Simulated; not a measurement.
**AlGaHCl (triplet): one geometry, many settings at a displaced geometry (v1)**

What do other methods and options give for AlGaHCl (triplet) at this geometry, and how long do they take?

Program: an electronic-structure code, Gaussian basis. Level of theory: the settings change from run to run. These are calculated values, not measurements.

19 further runs of the same task are left out: 6 that didn't finish, 13 set aside as unsound or not needed. Runs told in other sessions of the task aren't counted.

## (1) What is computed

The geometry is a PBE0/def2-TZVP stationary point (not a proven minimum) with its atoms shifted at random (size 0.040 Å). No spin-orbit coupling is included. The filled d shell of Ga may be among the frozen orbitals whatever the setting's name suggests.

4 atoms, charge 0, spin multiplicity 3.

Atoms are counted from 1 here; the program's logs count them from 0.

Bond lengths: Cl1–Al2 2.107 Å, Al2–Ga3 2.539 Å, Al2–H4 1.578 Å. Angles: Cl1–Al2–Ga3 117.7°, Cl1–Al2–H4 122.6°, Ga3–Al2–H4 119.7°.

## (2) MP2 on UHF/cc-pVDZ

The input, in.yaml:

```yaml
crystal:
  periodic: [false, false, false]
  atoms:
    - {symbol: Cl, position_ang: [-0.024087, -0.473292, 2.418474]}
    - {symbol: Al, position_ang: [-0.024920, 0.862409, 0.788321]}
    - {symbol: Ga, position_ang: [0.023044, -0.128181, -1.548866]}
    - {symbol: H, position_ang: [-0.079733, 2.428343, 0.971598]}
basis:
  gaussian: {orbitals: cc-pVDZ}
magnetization: {spin_polarized: true, initial_magnetization: 2}
correlation: {method: mp2, electrons: outside_noble_gas}
scf: {lower_state_search: off}
```

Started as:

```console
$ dft run in.yaml --threads 1 --pin off --events-out ev --progress --plain --max-ram 2393MiB
```

What it wrote:

```text
Functional definition: HF
  name "HF"
  cite "Fock, Z. Phys. 61, 126 (1930) doi:10.1007/BF01340294"
  parent pbe
  exchange = exact_x
  correlation = 0
these checks for a lower state are left out or cut short: stability, starts, cluster_reference, orbital_swaps, neighbouring_geometries, increment
742 factors; integrals over basis functions are off by at most 8.7e-4 eV
mean field evaluation 1: about -71435.2656 eV, gradient 9.9e0 eV
mean field evaluation 2: about -71435.2696 eV, gradient 9.9e0 eV
mean field evaluation 4: about -71436.7550 eV, gradient 1.8e0 eV
mean field evaluation 8: about -71436.8733 eV, gradient 2.9e-1 eV
mean field -71436.88272806 eV, -2625.2570185981 hartree, gradient 2.6e-6 eV, S^2 2.019364; 0 other end points of the search recorded, 0 dependent functions left out
24 core orbitals not correlated: weight in the atoms' cores, before any rotation towards them, 1.000 or more for the frozen orbitals, at most 0.000 for the correlated occupied ones
reference -71436.88272806 eV, -2625.2570185981 hartree; 8, 6 occupied and 36, 38 virtual orbitals, 742 factors
second order -6.00917392 eV of doubles, -0.00000000 eV of singles
Total energy: -71442.89190198 eV, -2625.4778516665 hartree
Checks for a lower state left out: stability, starts, cluster_reference, orbital_swaps, neighbouring_geometries, increment
```

Run time: 1.8 s. Hardware: 1 thread of Intel Xeon at 2.60GHz, shared host.

From the report: ⟨S²⟩ of the determinant 2.019 (pure triplet: 2.00).

## (3) CASCI(4,6)/STO-3G

in.yaml, as its differences from that of step 2:

```diff
@@ -8,5 +8,7 @@
 basis:
-  gaussian: {orbitals: cc-pVDZ}
-magnetization: {spin_polarized: true, initial_magnetization: 2}
-correlation: {method: mp2, electrons: outside_noble_gas}
+  gaussian: {orbitals: STO-3G}
+magnetization: {spin_polarized: false, initial_magnetization: 2}
+correlation: {active_space: {window: {electrons: 4, orbitals: 6}, fixed_orbitals: true, states: [{multiplicity: 3, weights: [1, 0.5, 0.5, 1]}]}}
+accuracy: high
 scf: {lower_state_search: off}
+output: {forces: true}
```

Same command.

What it wrote:

```text
Functional definition: HF
  name "HF"
  cite "Fock, Z. Phys. 61, 126 (1930) doi:10.1007/BF01340294"
  parent pbe
  exchange = exact_x
  correlation = 0
these checks for a lower state are left out or cut short: starts, cluster_reference, orbital_swaps, neighbouring_geometries, increment
572 factors; integrals over basis functions are off by at most 8.9e-9 eV
mean field evaluation 1: about -70612.3743 eV, gradient 1.5e1 eV
mean field evaluation 2: about -70612.3993 eV, gradient 1.5e1 eV
mean field evaluation 4: about -70618.8224 eV, gradient 1.1e1 eV
mean field evaluation 8: about -70612.5545 eV, gradient 1.6e1 eV
mean field evaluation 16: about -70620.4016 eV, gradient 1.4e-3 eV
mean field -70620.40681415 eV, -2595.2520821889 hartree, gradient 1.4e-8 eV, S^2 2.000000; 0 other end points of the search recorded, 0 dependent functions left out
reference -70620.40681415 eV, -2595.2520821889 hartree; 32, 30 occupied and 5, 7 virtual orbitals, 572 factors
state -70620.59367229 eV, -2595.2589490991 hartree
state -70620.12912301 eV, -2595.2418772280 hartree
state -70620.07272246 eV, -2595.2398045460 hartree
state -70618.62030145 eV, -2595.1864290581 hartree
the calculation of the forces begins
Total energy: -70619.77163216 eV, -2595.2287396814 hartree
Atom 0 at    -0.024087    -0.473292     2.418474 Å, force     0.006770     0.651088    -0.579658 eV/Å
Atom 1 at    -0.024920     0.862409     0.788321 Å, force    -0.101636     1.556993    -0.218370 eV/Å
Atom 2 at     0.023044    -0.128181    -1.548866 Å, force    -0.004809     0.294136     0.824786 eV/Å
Atom 3 at    -0.079733     2.428343     0.971598 Å, force     0.099675    -2.502216    -0.026758 eV/Å
Dipole moment:     0.002332     0.507570    -0.165742 e Å
Checks for a lower state left out: starts, cluster_reference, orbital_swaps, neighbouring_geometries, increment
```

It took 2.4 s on 1 thread of Intel Xeon at 2.60GHz, shared host.

From the report: 225 determinants; active occupations (of the averaged states) 1.48, 1.07, 1.00, 0.45, 0.00, 0.00.

## (4) CASCI(14,8)/STO-3G

The input, in.yaml:

```yaml
crystal:
  periodic: [false, false, false]
  atoms:
    - {symbol: Cl, position_ang: [-0.024087, -0.473292, 2.418474]}
    - {symbol: Al, position_ang: [-0.024920, 0.862409, 0.788321]}
    - {symbol: Ga, position_ang: [0.023044, -0.128181, -1.548866]}
    - {symbol: H, position_ang: [-0.079733, 2.428343, 0.971598]}
basis:
  gaussian: {orbitals: STO-3G, fitting: {mean_field: def2-universal-jkfit}}
magnetization: {spin_polarized: false, initial_magnetization: 2}
hamiltonian: {pseudopotentials: {relativity: scalar}}
correlation: {active_space: {window: {electrons: 14, orbitals: 8}, fixed_orbitals: true}}
```

Launched as before.

What it wrote:

```text
Functional definition: HF
  name "HF"
  cite "Fock, Z. Phys. 61, 126 (1930) doi:10.1007/BF01340294"
  parent pbe
  exchange = exact_x
  correlation = 0
540 factors; integrals over basis functions are off by at most 1.6e-2 eV
mean field evaluation 1: about -71051.1752 eV, gradient 1.5e1 eV
mean field evaluation 2: about -71055.3175 eV, gradient 1.4e1 eV
mean field evaluation 4: about -71056.0175 eV, gradient 1.0e1 eV
mean field evaluation 8: about -71051.3705 eV, gradient 1.5e1 eV
mean field evaluation 16: about -71059.1238 eV, gradient 8.7e-2 eV
mean field evaluation 32: about -71059.1237 eV, gradient 3.6e-2 eV
mean field evaluation 64: about -71055.9940 eV, gradient 2.6e0 eV
mean field evaluation 96: about -71051.3070 eV, gradient 1.6e1 eV
mean field -71059.12392341 eV, -2611.3746385811 hartree, gradient 2.7e-6 eV, S^2 2.000000; 10 other end points of the search recorded, 0 dependent functions left out
reference -71059.12392341 eV, -2611.3746385811 hartree; 32, 30 occupied and 5, 7 virtual orbitals, 540 factors
state -71059.12392375 eV, -2611.3746385939 hartree
Total energy: -71059.12392375 eV, -2611.3746385939 hartree
Relativity: scalar
```

Wall time 7.5 s (1 thread of Intel Xeon at 2.60GHz, shared host).

From the report: 64 determinants; active occupations 2.00, 2.00, 2.00, 2.00, 2.00, 2.00, 1.00, 1.00. With so small a space the active step adds no correlation: the energy is the mean field's.

## (5) CCSD on UHF/6-31G*

The input, in.yaml:

```yaml
crystal:
  periodic: [false, false, false]
  atoms:
    - {symbol: Cl, position_ang: [-0.024087, -0.473292, 2.418474]}
    - {symbol: Al, position_ang: [-0.024920, 0.862409, 0.788321]}
    - {symbol: Ga, position_ang: [0.023044, -0.128181, -1.548866]}
    - {symbol: H, position_ang: [-0.079733, 2.428343, 0.971598]}
basis:
  gaussian: {orbitals: "6-31G*"}
magnetization: {spin_polarized: true, initial_magnetization: 2}
correlation: {method: ccsd, electrons: outside_noble_gas, diis_vectors: 12}
output: {forces: true}
```

Launched as before.

What it wrote:

```text
Functional definition: HF
  name "HF"
  cite "Fock, Z. Phys. 61, 126 (1930) doi:10.1007/BF01340294"
  parent pbe
  exchange = exact_x
  correlation = 0
672 factors; integrals over basis functions are off by at most 6.4e-4 eV
mean field evaluation 1: about -71427.5911 eV, gradient 9.8e0 eV
mean field evaluation 2: about -71427.6103 eV, gradient 9.8e0 eV
mean field evaluation 4: about -71429.0553 eV, gradient 2.0e0 eV
mean field evaluation 8: about -71429.1874 eV, gradient 3.8e-1 eV
mean field evaluation 16: about -71429.2023 eV, gradient 2.7e-6 eV
mean field evaluation 32: about -71429.1977 eV, gradient 5.5e-1 eV
mean field evaluation 64: about -71428.7819 eV, gradient 1.3e-3 eV
mean field evaluation 96: about -71426.1069 eV, gradient 2.4e0 eV
mean field evaluation 128: about -71426.1218 eV, gradient 2.8e-4 eV
mean field evaluation 160: about -71427.0797 eV, gradient 4.8e-1 eV
mean field evaluation 192: about -71426.1218 eV, gradient 2.8e-4 eV
mean field -71429.20230348 eV, -2624.9747682007 hartree, gradient 2.7e-6 eV, S^2 2.017754; 7 other end points of the search recorded, 0 dependent functions left out
determinant -71429.20230348 eV, -2624.9747682007 hartree, with singles and doubles -71435.72025436 eV, -2625.2142984773 hartree
determinant -71428.78187292 eV, -2624.9593176624 hartree, with singles and doubles -71435.22136681 eV, -2625.1959646983 hartree
determinant -71427.11371456 eV, -2624.8980139737 hartree, with singles and doubles -71433.68659131 eV, -2625.1395627389 hartree
determinant -71426.12182092 eV, -2624.8615625545 hartree, with singles and doubles -71432.91464157 eV, -2625.1111941092 hartree
determinant -71429.20230348 eV, -2624.9747682007 hartree, with singles and doubles -71435.72115528 eV, -2625.2143315857 hartree
determinant -71428.78187292 eV, -2624.9593176624 hartree, with singles and doubles -71435.22209367 eV, -2625.1959914099 hartree
24 core orbitals not correlated: weight in the atoms' cores, before any rotation towards them, 1.000 or more for the frozen orbitals, at most 0.000 for the correlated occupied ones
reference -71429.20230348 eV, -2624.9747682007 hartree; 8, 6 occupied and 43, 45 virtual orbitals, 672 factors
second order -5.58383490 eV of doubles, -0.00000000 eV of singles
cycle   1  -6.51885152 eV  change    2.8e-7 eV  update   4.5e-6
cycle   2  -6.51885030 eV  change    1.2e-6 eV  update   3.6e-6
cycle   3  -6.51884897 eV  change    1.3e-6 eV  update   2.6e-6
cycle   4  -6.51884929 eV  change   -3.3e-7 eV  update   1.1e-6
cycle   5  -6.51884956 eV  change   -2.7e-7 eV  update   7.9e-7
cycle   6  -6.51884974 eV  change   -1.7e-7 eV  update   6.6e-7
cycle   7  -6.51884988 eV  change   -1.4e-7 eV  update   5.1e-7
cycle   8  -6.51884989 eV  change   -1.3e-8 eV  update   3.4e-7
cycle   9  -6.51884986 eV  change    3.3e-8 eV  update   1.7e-7
the calculation of the forces begins
Total energy: -71435.72115334 eV, -2625.2143315144 hartree
Atom 0 at    -0.024087    -0.473292     2.418474 Å, force     0.005884    -0.018274     0.057593 eV/Å
Atom 1 at    -0.024920     0.862409     0.788321 Å, force    -0.014367    -0.145068    -0.058287 eV/Å
Atom 2 at     0.023044    -0.128181    -1.548866 Å, force     0.007118    -0.037003    -0.066204 eV/Å
Atom 3 at    -0.079733     2.428343     0.971598 Å, force     0.001365     0.200345     0.066898 eV/Å
Dipole moment:     0.005980     0.132489    -0.380491 e Å
```

It took 22 s on 1 thread of Intel Xeon at 2.60GHz, shared host; peak memory 0.25 GiB.

From the report: ⟨S²⟩ of the determinant 2.018 (pure triplet: 2.00); correlation -6.5188 eV; T1 0.021; largest double amplitude 0.07.

## (6) CCSD(T) on UHF/cc-pVDZ

in.yaml, as its differences from that of step 5:

```diff
@@ -8,5 +8,5 @@
 basis:
-  gaussian: {orbitals: "6-31G*"}
+  gaussian: {orbitals: cc-pVDZ}
 magnetization: {spin_polarized: true, initial_magnetization: 2}
-correlation: {method: ccsd, electrons: outside_noble_gas, diis_vectors: 12}
-output: {forces: true}
+correlation: {method: ccsd_t, electrons: outside_noble_gas}
+accuracy: high
```

Same command.

What it wrote:

```text
Functional definition: HF
  name "HF"
  cite "Fock, Z. Phys. 61, 126 (1930) doi:10.1007/BF01340294"
  parent pbe
  exchange = exact_x
  correlation = 0
1426 factors; integrals over basis functions are off by at most 4.7e-9 eV
mean field evaluation 1: about -71435.2617 eV, gradient 9.9e0 eV
mean field evaluation 2: about -71435.2688 eV, gradient 9.9e0 eV
mean field evaluation 4: about -71436.7553 eV, gradient 1.8e0 eV
mean field evaluation 8: about -71436.8734 eV, gradient 2.9e-1 eV
mean field evaluation 16: about -71436.8828 eV, gradient 2.0e-8 eV
mean field evaluation 32: about -71436.8828 eV, gradient 1.3e-3 eV
mean field evaluation 64: about -71436.8867 eV, gradient 1.6e-2 eV
mean field evaluation 96: about -71434.7817 eV, gradient 2.9e-1 eV
mean field evaluation 128: about -71433.7624 eV, gradient 3.0e-3 eV
mean field evaluation 160: about -71434.7999 eV, gradient 1.5e0 eV
mean field -71436.88282765 eV, -2625.2570222578 hartree, gradient 2.0e-8 eV, S^2 2.019364; 8 other end points of the search recorded, 0 dependent functions left out
determinant -71436.88282765 eV, -2625.2570222578 hartree, with singles and doubles -71443.85733424 eV, -2625.5133306476 hartree
determinant -71436.43479187 eV, -2625.2405572465 hartree, with singles and doubles -71443.33456277 eV, -2625.4941191504 hartree
determinant -71434.77485948 eV, -2625.1795558563 hartree, with singles and doubles -71441.82897674 eV, -2625.4387898841 hartree
determinant -71433.76241649 eV, -2625.1423492628 hartree, with singles and doubles -71441.02348569 eV, -2625.4091886343 hartree
determinant -71436.88282765 eV, -2625.2570222578 hartree, with singles and doubles -71443.85817795 eV, -2625.5133616532 hartree
determinant -71436.43479187 eV, -2625.2405572465 hartree, with singles and doubles -71443.33524467 eV, -2625.4941442096 hartree
24 core orbitals not correlated: weight in the atoms' cores, before any rotation towards them, 1.000 or more for the frozen orbitals, at most 0.000 for the correlated occupied ones
reference -71436.88282765 eV, -2625.2570222578 hartree; 8, 6 occupied and 36, 38 virtual orbitals, 1426 factors
second order -6.00920178 eV of doubles, -0.00000000 eV of singles
cycle   1  -6.97534565 eV  change    4.7e-6 eV  update   5.0e-6
cycle   2  -6.97534212 eV  change    3.5e-6 eV  update   3.9e-6
cycle   3  -6.97534205 eV  change    7.6e-8 eV  update   2.4e-6
cycle   4  -6.97534461 eV  change   -2.6e-6 eV  update   1.6e-6
cycle   5  -6.97534435 eV  change    2.6e-7 eV  update   9.7e-7
cycle   6  -6.97534354 eV  change    8.2e-7 eV  update   7.9e-7
cycle   7  -6.97534332 eV  change    2.1e-7 eV  update   6.3e-7
cycle   8  -6.97534350 eV  change   -1.8e-7 eV  update   4.3e-7
cycle   9  -6.97534367 eV  change   -1.7e-7 eV  update   2.1e-7
cycle  10  -6.97534373 eV  change   -5.9e-8 eV  update   9.4e-8
cycle  11  -6.97534373 eV  change  -5.5e-10 eV  update   4.0e-8
cycle  12  -6.97534373 eV  change   -1.4e-9 eV  update   2.5e-8
cycle  13  -6.97534383 eV  change   -9.6e-8 eV  update   1.0e-7
cycle  14  -6.97534385 eV  change   -2.1e-8 eV  update   3.1e-8
cycle  15  -6.97534385 eV  change  -5.3e-11 eV  update   1.0e-8
cycle  16  -6.97534385 eV  change   -2.5e-9 eV  update   4.3e-9
cycle  17  -6.97534386 eV  change  -9.1e-10 eV  update   2.0e-9
cycle  18  -6.97534386 eV  change  -7.6e-10 eV  update  9.9e-10
perturbative correction -0.17310579 eV, -0.0063615205 hartree
Total energy: -71444.03127730 eV, -2625.5197229369 hartree
```

Run time: 24 s. Hardware: 1 thread of Intel Xeon at 2.60GHz, shared host; peak memory 0.28 GiB.

From the report: ⟨S²⟩ of the determinant 2.019 (pure triplet: 2.00); correlation -7.1484 eV; T1 0.019; largest double amplitude 0.07.

(Continued in part 2 of 2.)
